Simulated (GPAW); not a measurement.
## IrRu: relaxation of cell and atoms with PBEsol

Crystal: IrRu.

```xyz
2
Lattice="2.7249 0.0000 0.0000 -1.3625 2.3598 0.0000 0.0000 0.0000 4.3307" Properties=species:S:1:pos:R:3 pbc="T T T"
Ir    0.0000    0.0000    2.1653
Ru    1.3625    0.7866    0.0000
```

The cell comes from a database or a generator and needn't be the stable form of this composition.

```yaml
Program: GPAW 26.7.0
Task: relaxation of cell and atoms
Functional: PBEsol
Potentials_or_basis: PAW data sets generated in the run's folder for this functional
Cutoff: 600 eV
Basis: pw
k_mesh: 8 × 8 × 5
Occupations: fermi-dirac, width 0.05 eV
Spin: no spin polarisation
Target_pressure: 10 GPa
Maxiter: 150
Optimizer: BFGS
Fmax: 0.02 eV/Å
Max_steps: 60
Target_pressure: 10 GPa
Convergence: density=1e-05 forces=0.0001
```

* Relaxed volume: 13.32 Å³/atom
* Relaxed cell: a = 2.686 Å, b = 2.686 Å, c = 4.262 Å, α = 90.00°, β = 90.00°, γ = 120.00°
* Space group after relaxing (to 0.05 Å): P-6m2 (No. 187)
* Energy change on relaxing (the enthalpy is what falls): +5.5 meV/atom
* Ionic steps: 4
* Pressure after relaxing: 10.0 GPa
* Band gap on the k mesh: none (metal or under the smearing width)

Stress tensor (GPa, compression positive):
```
10.05  0.00  0.00
 0.00 10.05  0.00
 0.00  0.00  9.90
```

The path:
```tsv
step	energy change (eV)	largest force (eV/Å)	pressure (GPa)	volume (Å³)
1	0.0000	0.0000	-6.63	27.85
2	-0.0057	0.0000	4.54	27.00
3	0.0126	0.0000	10.37	26.61
4	0.0110	0.0000	10.00	26.63
```

Final structure:
```
Ir Ru
1.0
     2.68641    0.00000    0.00000
    -1.34320    2.32650    0.00000
     0.00000    0.00000    4.26156
Ir Ru
1 1
Cartesian
  0.0000 0.0000 2.1308
  1.3432 0.7755 0.0000
```

Levels at points of the mesh, in eV from the Fermi level:
| k point | band 12 | band 13 | band 14 | band 15 | band 16 | band 17 | band 18 | band 19 |
| --- | --- | --- | --- | --- | --- | --- | --- | --- |
| (0.00, 0.00, 0.00) | -3.43 | -2.64 | -2.64 | -2.32 | -2.32 | 0.06 | 0.59 | 0.59 |
| (0.50, 0.50, 0.00) | -3.09 | -3.01 | -2.50 | 0.86 | 1.43 | 1.43 | 3.43 | 5.20 |

Wall time 58 s on 1 thread of Arm Neoverse V2 (shared host), peak memory 0.19 GiB.

Caveat: the real-space grid changes only in steps as the cell moves. Spin-orbit coupling is left out, which matters for the levels of Ir.
